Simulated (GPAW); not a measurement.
The system is ZrTiTe4.

```
Te Zr Ti
1.0
     6.79255    0.00000    0.00000
     0.00000    3.92488    0.00000
    -0.01403    0.00000    6.86859
Te Zr Ti
4 1 1
Direct
  0.67626 0.00000 0.74438
  0.32374 0.00000 0.25562
  0.15557 0.50000 0.75296
  0.84443 0.50000 0.24704
  0.50000 0.50000 0.00000
  0.00000 0.00000 0.00000
```

The cell comes from a database or a generator and needn't be the stable form of this composition.

* Program: GPAW 26.7.0
* Task: single point
* Functional: PBEsol
* Potentials or basis: PAW data sets generated in the run's folder for this functional
* Cutoff: 600 eV
* Basis: pw
* k mesh: 4 × 7 × 4
* Occupations: fermi-dirac, width 0.05 eV
* Spin: no spin polarisation

On this cell: pressure -3.1 GPa; largest force 0.083 eV/Å; band gap on the k mesh none (metal or under the smearing width).

The same run follows on a disturbed copy (atoms moved at random, drawn with an rms of 0.05 Å):

```
Te Zr Ti
1.0
     6.79255    0.00000    0.00000
     0.00000    3.92488    0.00000
    -0.01403    0.00000    6.86859
Te Zr Ti
4 1 1
Direct
  0.67806 0.00104 0.74177
  0.32726 0.00075 0.25627
  0.15634 0.50601 0.75229
  0.84831 0.48367 0.24898
  0.49496 0.49532 0.00026
  0.00088 0.00164 0.99541
```

Problem. What changes?

Solution. The energy (extrapolated to zero smearing) moves by +4.6 meV/atom; pressure -3.4 GPa; largest force 0.384 eV/Å; band gap on the k mesh none (metal or under the smearing width).

Forces on the atoms (eV/Å):
```
Te  -0.046 -0.019  0.231
Te  -0.094 -0.045 -0.078
Te  -0.001 -0.148 -0.040
Te  -0.114  0.179 -0.293
Zr   0.382  0.025 -0.036
Ti  -0.127  0.008  0.217
```

Stress tensor (GPa, compression positive):
```
-3.80 -0.13 -0.24
-0.13 -3.56  0.43
-0.24  0.43 -2.72
```

Time and hardware: of two timed runs behind this (PBEsol single point; inputs of 6 atoms), the shorter needed 4.2 min of wall time and the longer 6.5 min, on one thread of Arm Neoverse V1. The hosts were shared, so the times are rough.
